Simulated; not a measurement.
# SnO: ab initio molecular dynamics, part 2 of 2

Aim: for SnO, run short molecular dynamics at set temperatures.

DFT PBE+D3(BJ), scalar-relativistic, plane waves, PAW. The steps go on from the part before.

**4. More of the same log: dynamics (nve) at 1200 K, volume x 1.04**

Output, continued:

```text
SCF iter   4: F=—  HF=-52734.842534 eV  |F-HF|=—  |Δ(HF+E_count)|=   2.90e-3  Δρ=4.82e-4  dr2=8.02e-4  ethr=1.19e-5  ⟨swp⟩=2.0  Hψ=493  notcnv=0
SCF iter   5: F=—  HF=-52734.842622 eV  |F-HF|=—  |Δ(HF+E_count)|=   8.79e-5  Δρ=2.14e-4  dr2=1.42e-4  ethr=5.01e-7  ⟨swp⟩=2.0  Hψ=511  notcnv=0
SCF iter   6: F=—  HF=-52734.842602 eV  |F-HF|=—  |Δ(HF+E_count)|=   1.97e-5  Δρ=9.71e-5  dr2=2.29e-5  ethr=8.86e-8  ⟨swp⟩=2.0  Hψ=526  notcnv=0
SCF iter   7: F=—  HF=-52734.842621 eV  |F-HF|=—  |Δ(HF+E_count)|=   1.85e-5  Δρ=3.13e-5  dr2=2.65e-6  ethr=1.43e-8  ⟨swp⟩=2.0  Hψ=503  notcnv=0
SCF iter   8: F=—  HF=-52734.842623 eV  |F-HF|=—  |Δ(HF+E_count)|=   2.36e-6  Δρ=2.72e-5  dr2=2.52e-6  ethr=1.66e-9  ⟨swp⟩=2.0  Hψ=544  notcnv=0
SCF iter   9: F=-52734.842623 eV  HF=-52734.842623 eV  |F-HF|=4.38e-8  |Δ(HF+E_count)|=   2.07e-7  Δρ=3.83e-6  dr2=3.51e-8  ethr=6.25e-11  ⟨swp⟩=4.0  Hψ=1472  notcnv=0
SCF 3 converged in 9 iterations: F = -52734.842623 eV  dr2 = 3.51e-8
md step     2: t =    16.00 fs  T =   804.9 K  F+E_penalty+E_count = -52734.84262281 eV  E_kin = 1.560668 eV  conserved = -52733.28195439 eV  P_inst = -2.1803 GPa  (9 SCF iters, 3 dispersion substeps)
[... from here on, the SCF cycles and remarks between the steps are left out ...]
md step     3: t =    24.00 fs  T =   581.6 K  F+E_penalty+E_count = -52734.39741239 eV  E_kin = 1.127713 eV  conserved = -52733.26969928 eV  P_inst = -1.6018 GPa  (9 SCF iters, 3 dispersion substeps)
md step     4: t =    32.00 fs  T =   492.4 K  F+E_penalty+E_count = -52734.23032718 eV  E_kin = 0.954801 eV  conserved = -52733.27552580 eV  P_inst = -1.5416 GPa  (9 SCF iters, 3 dispersion substeps)
md step     5: t =    40.00 fs  T =   503.6 K  F+E_penalty+E_count = -52734.26326181 eV  E_kin = 0.976471 eV  conserved = -52733.28679080 eV  P_inst = -1.8464 GPa  (9 SCF iters, 3 dispersion substeps)
md step     6: t =    48.00 fs  T =   535.0 K  F+E_penalty+E_count = -52734.33102821 eV  E_kin = 1.037244 eV  conserved = -52733.29378390 eV  P_inst = -2.1298 GPa  (9 SCF iters, 3 dispersion substeps)
md step     7: t =    56.00 fs  T =   522.1 K  F+E_penalty+E_count = -52734.31766783 eV  E_kin = 1.012246 eV  conserved = -52733.30542179 eV  P_inst = -2.0412 GPa  (9 SCF iters, 3 dispersion substeps)
md step     8: t =    64.00 fs  T =   404.2 K  F+E_penalty+E_count = -52734.08804704 eV  E_kin = 0.783739 eV  conserved = -52733.30430846 eV  P_inst = -1.3359 GPa  (8 SCF iters, 3 dispersion substeps)
md step     9: t =    72.00 fs  T =   250.6 K  F+E_penalty+E_count = -52733.75194307 eV  E_kin = 0.485818 eV  conserved = -52733.26612526 eV  P_inst = -0.3569 GPa  (8 SCF iters, 3 dispersion substeps)
md step    10: t =    80.00 fs  T =   308.6 K  F+E_penalty+E_count = -52733.87234994 eV  E_kin = 0.598368 eV  conserved = -52733.27398225 eV  P_inst = -0.1243 GPa  (9 SCF iters, 3 dispersion substeps)
md step    11: t =    88.00 fs  T =   524.2 K  F+E_penalty+E_count = -52734.33387057 eV  E_kin = 1.016318 eV  conserved = -52733.31755290 eV  P_inst = -0.4481 GPa  (9 SCF iters, 3 dispersion substeps)
md step    12: t =    96.00 fs  T =   612.8 K  F+E_penalty+E_count = -52734.50002018 eV  E_kin = 1.188234 eV  conserved = -52733.31178584 eV  P_inst = -0.3097 GPa  (9 SCF iters, 3 dispersion substeps)
md step    13: t =   104.00 fs  T =   559.9 K  F+E_penalty+E_count = -52734.38181246 eV  E_kin = 1.085609 eV  conserved = -52733.29620301 eV  P_inst = 0.2728 GPa  (9 SCF iters, 3 dispersion substeps)
md step    14: t =   112.00 fs  T =   503.3 K  F+E_penalty+E_count = -52734.24604900 eV  E_kin = 0.975932 eV  conserved = -52733.27011716 eV  P_inst = 0.8371 GPa  (9 SCF iters, 3 dispersion substeps)
md step    15: t =   120.00 fs  T =   599.6 K  F+E_penalty+E_count = -52734.45240739 eV  E_kin = 1.162640 eV  conserved = -52733.28976691 eV  P_inst = 0.8148 GPa  (9 SCF iters, 3 dispersion substeps)
md step    16: t =   128.00 fs  T =   747.8 K  F+E_penalty+E_count = -52734.76227769 eV  E_kin = 1.449922 eV  conserved = -52733.31235555 eV  P_inst = 0.4095 GPa  (9 SCF iters, 3 dispersion substeps)
md step    17: t =   136.00 fs  T =   796.7 K  F+E_penalty+E_count = -52734.83925126 eV  E_kin = 1.544674 eV  conserved = -52733.29457689 eV  P_inst = -0.0048 GPa  (9 SCF iters, 3 dispersion substeps)
md step    18: t =   144.00 fs  T =   803.5 K  F+E_penalty+E_count = -52734.85719694 eV  E_kin = 1.557899 eV  conserved = -52733.29929835 eV  P_inst = -0.5384 GPa  (9 SCF iters, 3 dispersion substeps)
md step    19: t =   152.00 fs  T =   760.7 K  F+E_penalty+E_count = -52734.78060662 eV  E_kin = 1.474959 eV  conserved = -52733.30564779 eV  P_inst = -0.9484 GPa  (9 SCF iters, 3 dispersion substeps)
md step    20: t =   160.00 fs  T =   657.8 K  F+E_penalty+E_count = -52734.56179326 eV  E_kin = 1.275485 eV  conserved = -52733.28630833 eV  P_inst = -1.0779 GPa  (9 SCF iters, 3 dispersion substeps)
md step    21: t =   168.00 fs  T =   629.0 K  F+E_penalty+E_count = -52734.49519013 eV  E_kin = 1.219586 eV  conserved = -52733.27560438 eV  P_inst = -1.3548 GPa  (9 SCF iters, 3 dispersion substeps)
md step    22: t =   176.00 fs  T =   707.5 K  F+E_penalty+E_count = -52734.68327823 eV  E_kin = 1.371743 eV  conserved = -52733.31153566 eV  P_inst = -1.9968 GPa  (10 SCF iters, 3 dispersion substeps)
md step    23: t =   184.00 fs  T =   700.7 K  F+E_penalty+E_count = -52734.66486501 eV  E_kin = 1.358591 eV  conserved = -52733.30627383 eV  P_inst = -2.4190 GPa  (9 SCF iters, 3 dispersion substeps)
md step    24: t =   192.00 fs  T =   610.3 K  F+E_penalty+E_count = -52734.46484680 eV  E_kin = 1.183357 eV  conserved = -52733.28149000 eV  P_inst = -2.5574 GPa  (8 SCF iters, 3 dispersion substeps)
md step    25: t =   200.00 fs  T =   576.0 K  F+E_penalty+E_count = -52734.40251048 eV  E_kin = 1.116759 eV  conserved = -52733.28575166 eV  P_inst = -2.7019 GPa  (9 SCF iters, 3 dispersion substeps)
md step    26: t =   208.00 fs  T =   599.2 K  F+E_penalty+E_count = -52734.45214819 eV  E_kin = 1.161857 eV  conserved = -52733.29029106 eV  P_inst = -2.6811 GPa  (9 SCF iters, 3 dispersion substeps)
md step    27: t =   216.00 fs  T =   631.2 K  F+E_penalty+E_count = -52734.52187385 eV  E_kin = 1.223870 eV  conserved = -52733.29800347 eV  P_inst = -2.2547 GPa  (8 SCF iters, 3 dispersion substeps)
md step    28: t =   224.00 fs  T =   633.5 K  F+E_penalty+E_count = -52734.52154584 eV  E_kin = 1.228258 eV  conserved = -52733.29328815 eV  P_inst = -1.3623 GPa  (8 SCF iters, 3 dispersion substeps)
md step    29: t =   232.00 fs  T =   648.9 K  F+E_penalty+E_count = -52734.54231891 eV  E_kin = 1.258210 eV  conserved = -52733.28410856 eV  P_inst = -0.4241 GPa  (9 SCF iters, 3 dispersion substeps)
iter 1 solved again at ethr=6.10e-5 eV; its pass at ethr=3.10e-3 eV (dr2=9.76e-2 eV) is discarded
SCF iter   1: F=—  HF=-52734.667213 eV  |F-HF|=—  |Δ(HF+E_count)|=         —  Δρ=7.88e-3  dr2=9.67e-2  ethr=6.10e-5  ⟨swp⟩=1.2  Hψ=2265  notcnv=0
preconditioner: auto → Resta (q_TF=auto, 2.413 Å⁻¹)  ε∞=3.1  [insulator: Δε(μ)=1.992 eV  Ē_g=17.566 eV  σ=0.103 eV  W_gap=1.00  n_scr=82 (ndim 8)  ℏωp=25.7 eV  f_vac=0.041  D(μ)=0.00/eV (n_scr^D=0)  ε∞_Penn≈3.1]
SCF iter   2: F=—  HF=-52734.655112 eV  |F-HF|=—  |Δ(HF+E_count)|=   1.21e-2  Δρ=3.87e-3  dr2=2.33e-2  ethr=6.04e-5  ⟨swp⟩=2.0  Hψ=704  notcnv=0
SCF iter   3: F=—  HF=-52734.656402 eV  |F-HF|=—  |Δ(HF+E_count)|=   1.29e-3  Δρ=2.21e-3  dr2=1.57e-2  ethr=1.46e-5  ⟨swp⟩=2.0  Hψ=532  notcnv=0
SCF iter   4: F=—  HF=-52734.653823 eV  |F-HF|=—  |Δ(HF+E_count)|=   2.58e-3  Δρ=4.22e-4  dr2=6.02e-4  ethr=9.83e-6  ⟨swp⟩=2.0  Hψ=520  notcnv=0
SCF iter   5: F=—  HF=-52734.653890 eV  |F-HF|=—  |Δ(HF+E_count)|=   6.64e-5  Δρ=1.89e-4  dr2=1.13e-4  ethr=3.76e-7  ⟨swp⟩=2.0  Hψ=520  notcnv=0
SCF iter   6: F=—  HF=-52734.653881 eV  |F-HF|=—  |Δ(HF+E_count)|=   8.13e-6  Δρ=9.99e-5  dr2=3.07e-5  ethr=7.06e-8  ⟨swp⟩=2.0  Hψ=530  notcnv=0
SCF iter   7: F=—  HF=-52734.653922 eV  |F-HF|=—  |Δ(HF+E_count)|=   4.01e-5  Δρ=3.11e-5  dr2=3.13e-6  ethr=1.92e-8  ⟨swp⟩=2.0  Hψ=476  notcnv=0
SCF iter   8: F=—  HF=-52734.653924 eV  |F-HF|=—  |Δ(HF+E_count)|=   2.13e-6  Δρ=2.23e-5  dr2=1.68e-6  ethr=1.95e-9  ⟨swp⟩=2.0  Hψ=544  notcnv=0
SCF iter   9: F=-52734.653924 eV  HF=-52734.653924 eV  |F-HF|=7.17e-8  |Δ(HF+E_count)|=   7.81e-8  Δρ=4.16e-6  dr2=4.79e-8  ethr=6.25e-11  ⟨swp⟩=4.0  Hψ=1474  notcnv=0
SCF 31 converged in 9 iterations: F = -52734.653924 eV  dr2 = 4.79e-8
md step    30: t =   240.00 fs  T =   687.0 K  F+E_penalty+E_count = -52734.65392380 eV  E_kin = 1.332106 eV  conserved = -52733.32181812 eV  P_inst = 0.1060 GPa  (9 SCF iters, 3 dispersion substeps)
SCF converged after 9 iterations
Free energy (F): -52734.653924 eV
Harris-Foulkes:  -52734.653924 eV  (|F-HF|=7.17e-8)
Internal energy: -52734.653757 eV  (E = F + TS)
E sigma→0 (E₀):  -52734.653841 eV
Entropy (-TS):   -0.000166 eV (-0.010 meV/atom)
Fermi energy:    7.588920 eV
--- Per-component energies (eV) ---
  E_band       = -1092.353653
  E_kinetic    = 2884.224469
  E_local      = -12811.139070  (includes V_loc(G=0)·N_el)
  E_nonlocal   = 127.644079
  E_hartree    = 6672.183635
  E_xc         = -3647.569974
  E_vxc        = -1515.866405  (∫ρ·V_xc dr)
  E_paw        = -34351.760168  (= ΣΔE_a)
  E_vpaw       = -3121.602454  (= ΣTr[D̂ρ^β])
  E_aug_tail   = 0.019243  (compensation charges beyond the density's cutoff)
  E_ewald      = -11605.088091
  E_disp       = -3.167881  (pairwise vdW)
  E_smearing   = -0.000166  (= −TS)
  E_closure    = -0.000000  (closes the sum)
  Σ components = -52734.653924   (vs F -52734.653924, Δ=0.00e0)
--- Forces (eV/Å), atoms counted from 1 ---
  atom   1  Sn     0.75504191    -1.08270868     0.20721519
  atom   2  Sn    -0.17286681    -0.16266741    -0.57533572
  atom   3  Sn     1.98184381     1.16509965     1.34098644
  atom   4  Sn     0.93125919     0.42527460     0.02310914
  atom   5  Sn     1.00691222    -0.33388753    -0.25772403
  atom   6  Sn     0.46248664    -0.84416063     0.05617230
  atom   7  Sn    -0.56430197    -0.06356783    -0.19857792
  atom   8  Sn    -0.94561485    -0.35300642    -0.18812784
  atom   9  O     -0.52426804     0.25722037    -0.49165965
  atom  10  O     -0.02191965     0.98311895    -0.37911390
  atom  11  O      0.36116637    -0.47794789     0.11629666
  atom  12  O     -0.96879529     0.13293250     0.18678084
  atom  13  O     -1.31741317    -0.00952287    -0.19442659
  atom  14  O     -0.70419912    -0.22832692     0.26198132
  atom  15  O     -0.04893947     0.33751639     0.07999749
  atom  16  O     -0.23037791     0.25464125     0.01236059
  max |Σ_I F_I| component: 6.57e-5 eV/Å
--- Stress (GPa, compression-positive) ---
       -0.117036       1.816760       1.053206
        1.816759      -0.324133       1.105328
        1.053206       1.105328      -0.602764
  P = ⅓ Tr σ = -0.3480 GPa (-3.480 kbar)
--- MD trajectory: 30 steps, t = 0.0 → 240.0 fs ---
  final state: T = 687.0 K   F+E_penalty+E_count = -52734.65392380 eV   E_kin = 1.332106 eV
  conserved energy: peak-to-peak 6.193e-2 eV (3.870e-3 eV/atom) over 240.0 fs
```

It took 4.1 min on 4 threads of Arm Neoverse N1, shared host; peak memory 1 GiB.

**5. The trajectory in numbers**

Step by step (energy changes from step 0; pressure with its kinetic part):

| time (fs) | T (K) | potential (meV/atom) | conserved (meV/atom) | pressure (GPa) |
| --- | --- | --- | --- | --- |
| 0.0 | 1200 | 0.0 | 0.00 | -3.2 |
| 8.0 | 1070 | 17.2 | 1.44 | -2.9 |
| 16.0 | 805 | 50.8 | 2.88 | -2.2 |
| 24.0 | 582 | 78.6 | 3.65 | -1.6 |
| 32.0 | 492 | 89.0 | 3.28 | -1.5 |
| 40.0 | 504 | 87.0 | 2.58 | -1.8 |
| 48.0 | 535 | 82.7 | 2.14 | -2.1 |
| 56.0 | 522 | 83.6 | 1.41 | -2.0 |
| 64.0 | 404 | 97.9 | 1.48 | -1.3 |
| 72.0 | 251 | 118.9 | 3.87 | -0.4 |
| 80.0 | 309 | 111.4 | 3.38 | -0.1 |
| 88.0 | 524 | 82.6 | 0.66 | -0.4 |
| 96.0 | 613 | 72.2 | 1.02 | -0.3 |
| 104.0 | 560 | 79.6 | 1.99 | 0.3 |
| 112.0 | 503 | 88.0 | 3.62 | 0.8 |
| 120.0 | 600 | 75.1 | 2.39 | 0.8 |
| 128.0 | 748 | 55.8 | 0.98 | 0.4 |
| 136.0 | 797 | 51.0 | 2.09 | 0.0 |
| 144.0 | 804 | 49.8 | 1.80 | -0.5 |
| 152.0 | 761 | 54.6 | 1.40 | -0.9 |
| 160.0 | 658 | 68.3 | 2.61 | -1.1 |
| 168.0 | 629 | 72.5 | 3.28 | -1.4 |
| 176.0 | 708 | 60.7 | 1.03 | -2.0 |
| 184.0 | 701 | 61.9 | 1.36 | -2.4 |
| 192.0 | 610 | 74.4 | 2.91 | -2.6 |
| 200.0 | 576 | 78.3 | 2.64 | -2.7 |
| 208.0 | 599 | 75.2 | 2.36 | -2.7 |
| 216.0 | 631 | 70.8 | 1.88 | -2.3 |
| 224.0 | 634 | 70.8 | 2.17 | -1.4 |
| 232.0 | 649 | 69.5 | 2.75 | -0.4 |
| 240.0 | 687 | 62.6 | 0.39 | 0.1 |

Positions and forces at chosen times:

```xyz
16
Lattice="0.000 -5.749 4.278 0.000 5.749 4.278 -6.798 0.000 -4.278" Properties=species:S:1:pos:R:3:forces:R:3 pbc="T T T" time_fs=160.0 T_K=658
Sn   -3.405    1.365    2.034    0.162   -0.409    0.417
Sn   -3.358   -4.527    2.277   -0.104   -0.191   -0.360
Sn    0.117    1.419    2.221   -0.389   -0.325   -0.935
Sn   -0.005    1.232    6.376    0.214    0.160    1.537
Sn   -1.656   -1.377    4.364   -0.272    0.670   -0.500
Sn   -1.781   -1.316    0.109   -0.075    0.235   -0.077
Sn   -5.162   -1.226    0.017    0.145   -0.909   -0.416
Sn   -5.092   -1.294    4.455   -0.516   -1.118   -0.903
O    -3.449   -0.751   -1.227   -0.141    0.095    0.507
O    -3.444   -0.537    3.375    0.670    0.244   -0.755
O    -0.262   -0.792    7.386    1.649    0.517    0.133
O     0.041   -0.466    3.089   -0.680   -0.521    0.521
O    -1.781    0.734    0.786   -0.073   -0.160    0.804
O    -1.648    0.473    5.487   -0.945   -0.176   -1.175
O    -5.074   -5.245    1.028   -0.310    1.817    0.981
O    -5.173    0.653    0.893    0.665    0.070    0.223
16
Lattice="0.000 -5.749 4.278 0.000 5.749 4.278 -6.798 0.000 -4.278" Properties=species:S:1:pos:R:3:forces:R:3 pbc="T T T" time_fs=240.0 T_K=687
Sn   -3.608    1.441    2.184    0.755   -1.083    0.207
Sn   -3.334   -4.424    2.317   -0.173   -0.163   -0.575
Sn   -0.117    1.094    1.923    1.982    1.165    1.341
Sn   -0.116    1.330    6.449    0.931    0.425    0.023
Sn   -1.700   -1.234    4.320    1.007   -0.334   -0.258
Sn   -1.683   -1.312    0.101    0.462   -0.844    0.056
Sn   -4.963   -1.347    0.070   -0.564   -0.064   -0.199
Sn   -4.943   -1.282    4.407   -0.946   -0.353   -0.188
O    -3.259   -0.599   -1.043   -0.524    0.257   -0.492
O    -3.371   -0.688    3.173   -0.022    0.983   -0.379
O    -0.031   -0.346    7.729    0.361   -0.478    0.116
O     0.239   -0.715    3.062   -0.969    0.133    0.187
O    -1.851    0.495    1.134   -1.317   -0.010   -0.194
O    -1.602    0.689    5.165   -0.704   -0.228    0.262
O    -4.867   -5.197    1.074   -0.049    0.338    0.080
O    -5.136    0.495    1.124   -0.230    0.255    0.012
```

Pair distribution functions g(r) over the second half, up to half the cell's height:

| r (Å) | O-Sn | O-O |
| --- | --- | --- |
| 1.85 | 0.0 | 0.0 |
| 1.95 | 0.6 | 0.0 |
| 2.05 | 4.6 | 0.0 |
| 2.15 | 9.1 | 0.0 |
| 2.25 | 4.2 | 0.0 |
| 2.35 | 2.1 | 0.0 |
| 2.45 | 0.5 | 0.0 |
| 2.55 | 0.0 | 0.0 |
| 2.65 | 0.0 | 0.1 |
| 2.75 | 0.0 | 1.2 |
| 2.85 | 0.0 | 2.8 |
| 2.95 | 0.0 | 4.1 |

**6. Results**

The summary covers parts 1 to 2.

| quantity | value |
| --- | --- |
| mean temperature, second half (1200 K run) | 674 K, spread 70 K |
| mean pressure, second half (1200 K run) | -1.2 GPa |
| mean potential energy above the perfect cell (1200 K run) | 79 meV/atom |
| mean square move, first to last frame (1200 K run) | O 0.05, Sn 0.04 Å² |
| largest change of the conserved energy (1200 K run) | 3.87 meV/atom |

What this shows: Over the second half of the 1200 K run the temperature averages 674 K, with a standard deviation of 70 K; without a thermostat part of the starting kinetic energy has gone into potential energy. The conserved energy moves by 3.87 meV/atom, 2.5 % of the kinetic energy at the starting temperature. Among the stored frames no atom gets farther than 0.4 Å from its first place (drift of the whole removed), against a shortest distance of 2.18 Å, so within this short run the atoms stay near their sites. The time step is far too long for these atoms, so these means are no properties of the system. The trajectories are far too short for converged averages.
